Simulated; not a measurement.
# BaTiO3: one crystal by all-electron and frozen-core methods, part 2 of 2

Does the method matter for BaTiO3? The same cell, functional and mesh are run with all-electron LAPW, PAW on the default files and all-electron PAW on datasets made for the crystal.

DFT PBE; a database cell (COD). «Crystal datasets» are all-electron PAW datasets made for this crystal. The steps go on from the part before.

## (4) All-electron PAW on datasets made for the crystal

Input file input.yaml:

```yaml
crystal:
  lattice:
    - [4.0073, 0.0, 0.0]
    - [0.0, 4.0073, 0.0]
    - [0.0, 0.0, 4.0073]
  atoms:
    - { symbol: Ba, position: [0.5, 0.5, 0.5] }
    - { symbol: Ti, position: [0.0, 0.0, 0.0] }
    - { symbol: O, position: [0.5, 0.0, 0.0] }
    - { symbol: O, position: [0.0, 0.5, 0.0] }
    - { symbol: O, position: [0.0, 0.0, 0.5] }
kpoints:
  mp_grid: { grid: [9, 9, 9] }
  band_path:
    path:
      - [0.0, 0.0, 0.0]
      - [0.0, 0.5, 0.0]
      - [0.5, 0.5, 0.0]
      - [0.0, 0.0, 0.0]
      - [0.5, 0.5, 0.5]
      - [0.0, 0.5, 0.0]
      - [0.5, 0.5, 0.5]
      - [0.5, 0.5, 0.0]
    npoints: 8
scf:
  occupations: { method: fermi_dirac, width: 0.05 }
hamiltonian:
  xc: pbe
  pseudopotentials: { kind: all_electron, datasets: crystal }
output:
  forces: true
  stress: true
  eigenvalues: true
  efg: { contact_densities: true }
```

Standard output:

```text
hamiltonian.pseudopotentials.datasets: crystal makes datasets for this crystal and solves the spheres of its atoms anew in each pass: cutoff 540.0 eV, the density's 2160.0 eV; for an error of 0.50 meV an atom under PBE, 2.5 meV for the cell; an energy difference from a run of another recipe may be off by several times the error for the cell, under r2SCAN by more, where some 0.1 meV an atom stays at smaller errors; O in spheres of 0.926 Å, 6 of its electrons in bands; Ti in spheres of 1.069 Å, 12 of its electrons in bands; Ba in spheres of 1.376 Å, 10 of its electrons in bands
Ba: output.efg is read without spin–orbit coupling, which moves field gradients at and beside such atoms by some per cent and up to a factor of two; PAW files take it under magnetization.noncollinear and magnetization.spin_orbit
Engine: dft
Pseudopotentials: kind: all_electron
Pseudopotential: Ba, paw, valence charge 10, recommended cutoff 540 eV (normal), Koelling and Harmon's equation, gaussian nucleus
Pseudopotential: Ti, paw, valence charge 12, recommended cutoff 540 eV (normal), Koelling and Harmon's equation, gaussian nucleus
Pseudopotential: O, paw, valence charge 6, recommended cutoff 540 eV (normal), Koelling and Harmon's equation, gaussian nucleus
Functional definition: PBE
  parameter kappa = 0.804
  parameter beta = 0.06672455060314922
  exchange = pbe_x(kappa = kappa, mu = beta*pi^2/3)
  correlation = pbe_c(beta = beta)
Crystal: 5 atoms, lattice volume = 64.351 Å³
Basis set: ecut = 540 eV, 1839 PW (Γ), exchange–correlation on 64×64×64 points (8 copies of the dense FFT grid, shifted against one another)
Bands: 25, of which v1, the nominal top of the filled ones, is band 20 counted from 1 (19 counted from 0)
Symmetry: 48 space group operations
Space group: Pm-3m (ITA 221), of the structure as read, at distance tolerance 4.0e-5 Å
k-points: 35 of 729
Non-local potential: Ba, projectors of the file, l = 0: 2, l = 1: 2, l = 2: 2, l = 3: 2
Non-local potential: Ti, projectors of the file, l = 0: 2, l = 1: 2, l = 2: 2
Non-local potential: O, projectors of the file, l = 0: 1, l = 1: 2
PAW form: soft (Blöchl's): semilocal exchange-correlation on the pseudo side does not see the compensation charge
PAW one-centre angular grid: Ba, 194 points (default); XC on its mesh's 1851 points in the sphere
PAW one-centre angular grid: Ti, 590 points (default); XC on its mesh's 1867 points in the sphere
PAW one-centre angular grid: O, 110 points (default); XC on its mesh's 1919 points in the sphere
Initial density: superposition of atomic densities (neutral atoms: chi_scale 0, normalization atom)
Initial wavefunctions: pseudopotential atomic-orbital guess
Functional: x = pbe(κ = 0.804, μ = 0.2195149727645171), c = pbe(β = 0.06672455060314922)
iter 1 solved again at ethr=6.78e-2 eV; its pass at ethr=1.00e-1 eV (dr2=2.71e1 eV) is discarded
SCF iter   1: F=—  HF=-250765.131887 eV  |F-HF|=—  |Δ(HF+E_count)|=         —  Δρ=1.99e-1  dr2=2.71e1  ethr=6.78e-2  ⟨swp⟩=2.6  Hψ=4307  notcnv=0
preconditioner: auto → Resta (q_TF=auto, 2.520 Å⁻¹)  ε∞=3.5  [insulator: Δε(μ)=6.097 eV  Ē_g=18.047 eV  σ=0.050 eV  W_gap=1.00  n_scr=18 (ndim 8)  ℏωp=28.5 eV  f_vac=0.000  D(μ)=0.00/eV (n_scr^D=0)  ε∞_Penn≈3.5]
SCF iter   2: F=—  HF=-250759.576205 eV  |F-HF|=—  |Δ(HF+E_count)|=    5.56e0  Δρ=1.02e-1  dr2=4.71e0  ethr=6.77e-2  ⟨swp⟩=4.1  Hψ=2332  notcnv=1  defer=1
SCF iter   3: F=—  HF=-250758.919152 eV  |F-HF|=—  |Δ(HF+E_count)|=   6.57e-1  Δρ=3.30e-2  dr2=7.87e-1  ethr=1.18e-2  ⟨swp⟩=3.5  Hψ=2114  notcnv=0  defer=8
SCF iter   4: F=—  HF=-250758.930191 eV  |F-HF|=—  |Δ(HF+E_count)|=   1.10e-2  Δρ=3.33e-2  dr2=8.39e-1  ethr=1.97e-3  ⟨swp⟩=4.5  Hψ=2330  notcnv=0  defer=3
SCF iter   5: F=—  HF=-250758.848349 eV  |F-HF|=—  |Δ(HF+E_count)|=   8.18e-2  Δρ=1.95e-2  dr2=2.99e-1  ethr=1.97e-3  ⟨swp⟩=2.1  Hψ=1755  notcnv=0  defer=2
iter 6 solved again at ethr=2.31e-6 eV; its pass at ethr=7.48e-4 eV (dr2=9.24e-4 eV) is discarded
SCF iter   6: F=—  HF=-250758.805272 eV  |F-HF|=—  |Δ(HF+E_count)|=   4.31e-2  Δρ=1.22e-3  dr2=7.96e-4  ethr=2.31e-6  ⟨swp⟩=4.5  Hψ=5186  notcnv=0  defer=1
eigensolver tolerance schedule: the retry pair's looser diagonalisation over-reported the residual by 0.16 of it (diagonalisation noise at 0.16 of the residual, at the tolerance the schedule requests for it); recorded, not acted on — ethr = c·dr2/N_el stays at c = 1.0e-1
SCF iter   7: F=—  HF=-250758.805378 eV  |F-HF|=—  |Δ(HF+E_count)|=   1.06e-4  Δρ=7.08e-4  dr2=2.77e-4  ethr=1.99e-6  ⟨swp⟩=2.7  Hψ=1623  notcnv=0  defer=1
SCF iter   8: F=—  HF=-250758.805393 eV  |F-HF|=—  |Δ(HF+E_count)|=   1.46e-5  Δρ=2.32e-4  dr2=3.20e-5  ethr=6.92e-7  ⟨swp⟩=2.0  Hψ=1586  notcnv=0
SCF iter   9: F=—  HF=-250758.805331 eV  |F-HF|=—  |Δ(HF+E_count)|=   6.21e-5  Δρ=4.81e-5  dr2=1.94e-6  ethr=7.99e-8  ⟨swp⟩=3.5  Hψ=2017  notcnv=0
SCF iter  10: F=—  HF=-250758.805332 eV  |F-HF|=—  |Δ(HF+E_count)|=   8.50e-7  Δρ=5.57e-5  dr2=2.92e-6  ethr=4.86e-9  ⟨swp⟩=3.1  Hψ=1736  notcnv=0
SCF iter  11: F=-250758.805331 eV  HF=-250758.805331 eV  |F-HF|=5.02e-8  |Δ(HF+E_count)|=   5.05e-7  Δρ=6.79e-6  dr2=5.58e-8  ethr=4.86e-9  ⟨swp⟩=2.1  Hψ=1582  notcnv=0
SCF 1 converged in 11 iterations: F = -250758.805332 eV  dr2 = 5.58e-8
  Residual-converged pass: ⟨swp⟩=5.0  Hψ=3193  notcnv=0  max |occ|·‖R‖ = 6.1e-6 eV (tolerance 6.7e-6 eV)  dr2=4.74e-8  dr2_onsite=1.07e-8  max |Δocc| = 7.6e-12
NSCF: frozen V_eff on 57 k-points
SCF converged after 11 iterations
Free energy (F): -250758.805332 eV
Harris-Foulkes:  -250758.805332 eV  (|F-HF|=5.02e-8)
Internal energy: -250758.805332 eV  (E = F + TS)
E sigma→0 (E₀):  -250758.805332 eV
Past the cutoff: the bands carry plane waves up to 1.75 times it, of which those up to 1.5 times it add -0.000096 eV an atom, each by itself; the spheres take 0.000051 eV an atom off the energy for waves past 1.75 times it
By the cutoff:   a pressure is off by up to 0.005 GPa (1.2 times the spheres' own share and the shells' term, over an atom's volume, and 0.004 GPa: a bound that held against runs at twice the plane waves)
Past the cutoffs: a stress includes 0.0007 GPa for waves and charges beyond them, in addition to the slope of what the spheres take
In the spheres:  the bands' charges fall short by 2.8e-6 e at most (sound up to 1e-3)
Fermi energy:    13.119216 eV
--- Per-component energies (eV) ---
  The terms above E_closure are by the made datasets' own strengths, without shells solved beside the bands.
--- Forces (eV/Å), atoms counted from 1 ---
  atom   1  Ba     0.00000000     0.00000000     0.00000000
  atom   2  Ti    -0.00000000     0.00000000     0.00000000
  atom   3  O      0.00000000    -0.00000000     0.00000000
  atom   4  O      0.00000000    -0.00000000    -0.00000000
  atom   5  O      0.00000000     0.00000000    -0.00000000
  max |Σ_I F_I| component: 1.93e-29 eV/Å
--- Stress (GPa, compression-positive) ---
        1.500227       0.000000       0.000000
       -0.000000       1.500227       0.000000
        0.000000      -0.000000       1.500227
  P = ⅓ Tr σ = 1.5002 GPa (15.002 kbar)
--- PAW observables at the nuclei: V_zz in 10²¹ V/m², potentials from the cell's mean, atoms counted from 1 ---
  atom   1  Ba V_zz =    +0.000000   η = 0.0000   by run symmetry: forbidden
            electrostatic potential = -9627.770833 V   contact ρ = 2065097.156047 e/Å³
  atom   2  Ti V_zz =    +0.000000   η = 0.0000   by run symmetry: forbidden
            electrostatic potential = -2529.774391 V   contact ρ = 56838.371477 e/Å³
  atom   3  O  V_zz =    +2.511591   η = 0.0000   by run symmetry: allowed
            electrostatic potential = -628.046227 V   contact ρ = 2157.952425 e/Å³
  atom   4  O  V_zz =    +2.511591   η = 0.0000   by run symmetry: allowed
            electrostatic potential = -628.046227 V   contact ρ = 2157.952426 e/Å³
  atom   5  O  V_zz =    +2.511591   η = 0.0000   by run symmetry: allowed
            electrostatic potential = -628.046227 V   contact ρ = 2157.952427 e/Å³
--- Band table (eV; the first three rows and the last of 35) ---
  k-point 0: bands = ["-44.3679", "-20.5884", "-20.5884", "-20.5884", "-12.4481", "-4.6357", "-3.9678", "-3.9678", "2.3608", "2.3608", "2.3608", "9.9322", "9.9322", "9.9322", "11.0933", "11.0933", "11.0933", "12.0866", "12.0866", "12.0866", "13.9953", "13.9953"]
  k-point 1: bands = ["-44.3678", "-20.5945", "-20.5882", "-20.5882", "-12.4345", "-4.6403", "-3.9640", "-3.9598", "2.3798", "2.3798", "2.4094", "9.7280", "9.9002", "9.9002", "10.9560", "10.9560", "10.9914", "11.7678", "11.9934", "11.9934", "14.0096", "14.2477"]
  k-point 2: bands = ["-44.3675", "-20.6098", "-20.5876", "-20.5876", "-12.3995", "-4.6856", "-3.9545", "-3.8999", "2.4290", "2.4290", "2.5312", "9.2180", "9.7942", "9.7942", "10.6870", "10.6870", "10.7537", "11.1524", "11.8079", "11.8079", "14.0466", "14.7938"]
  k-point 34: bands = ["-44.3651", "-20.6329", "-20.6328", "-20.6328", "-12.1921", "-3.7941", "-3.7448", "-3.7448", "1.6918", "1.6918", "1.7584", "7.8363", "8.4525", "8.4525", "9.7375", "9.8503", "9.8503", "12.1123", "12.1123", "12.1608", "16.3263", "16.3267"]
```

Wall time 40 s (2 threads, shared host).

In short: pressure 1.50 GPa; gap 1.80 eV, indirect from R to Γ; Vzz Ba1 0 (by symmetry or below 0.004), Ti2 0 (by symmetry or below 0.004), O3 2.51 (η = 0.00) (10²¹ V/m²).

| atom | contact density (e/Å³) |
| --- | --- |
| Ba1 | 2065097 |
| Ti2 | 56838.37 |
| O3 | 2157.952 |

## (5) Comparison

Highest filled and lowest empty level at the labelled points (eV from each run's valence-band top):

| point | LAPW top | LAPW bottom | PAW top | PAW bottom | crystal datasets top | crystal datasets bottom |
| --- | --- | --- | --- | --- | --- | --- |
| Γ | -0.11 | 1.80 | -0.11 | 1.80 | -0.11 | 1.80 |
| X | -0.67 | 1.92 | -0.67 | 1.93 | -0.67 | 1.92 |
| M | -0.05 | 3.53 | -0.05 | 3.53 | -0.05 | 3.53 |
| Γ | -0.11 | 1.80 | -0.11 | 1.80 | -0.11 | 1.80 |
| R | 0.00 | 4.19 | 0.00 | 4.19 | 0.00 | 4.19 |
| X | -0.67 | 1.92 | -0.67 | 1.93 | -0.67 | 1.92 |
| R | 0.00 | 4.19 | 0.00 | 4.19 | 0.00 | 4.19 |
| M | -0.05 | 3.53 | -0.05 | 3.53 | -0.05 | 3.53 |

| method | pressure (GPa) | gap (eV) | Vzz O3 (10²¹ V/m²) | SCF cycles, all passes |
| --- | --- | --- | --- | --- |
| LAPW | 1.50 | 1.80 | – | 12 |
| PAW | 1.49 | 1.80 | 2.60 | 6 |
| crystal datasets | 1.50 | 1.80 | 2.51 | 11 |

## (6) Outcome

This closing draws on all 2 parts.

| quantity | value |
| --- | --- |
| pressure | LAPW 1.50, PAW 1.49, crystal datasets 1.50 GPa |
| gap (LAPW) | 1.80 eV, indirect from R to Γ |
| Bader charges (PAW) | Ba1 +1.53, Ti2 +2.22, O3 -1.25 e |

What this shows: At this geometry the cell is under compression of 1.5 GPa, so it would expand if let go. The gap is 1.80 eV, indirect from R to Γ. The top eV of the valence band is mostly O 2p (95 % of the projected weight). The projection holds only the free atom's occupied shells (Ba 5p, Ti 3d, O 2s, O 2p in this range). The field gradient at O3, the largest by crystal datasets, is 2.60 by PAW and 2.51 by crystal datasets (10²¹ V/m²), within 5 %. No spin–orbit coupling: at heavy atoms the gradients can be off by tens of per cent for that reason. In pressure, PAW differs from LAPW by -0.01 GPa and less than 0.01 eV in the gap. The price, with the outputs that each input asks for: 54 s for LAPW against 32 s for PAW, about 1.7 to one.

The gaps are Kohn-Sham values of a semilocal functional, not quasiparticle or optical gaps. Such gaps usually fall short of the measured ones.
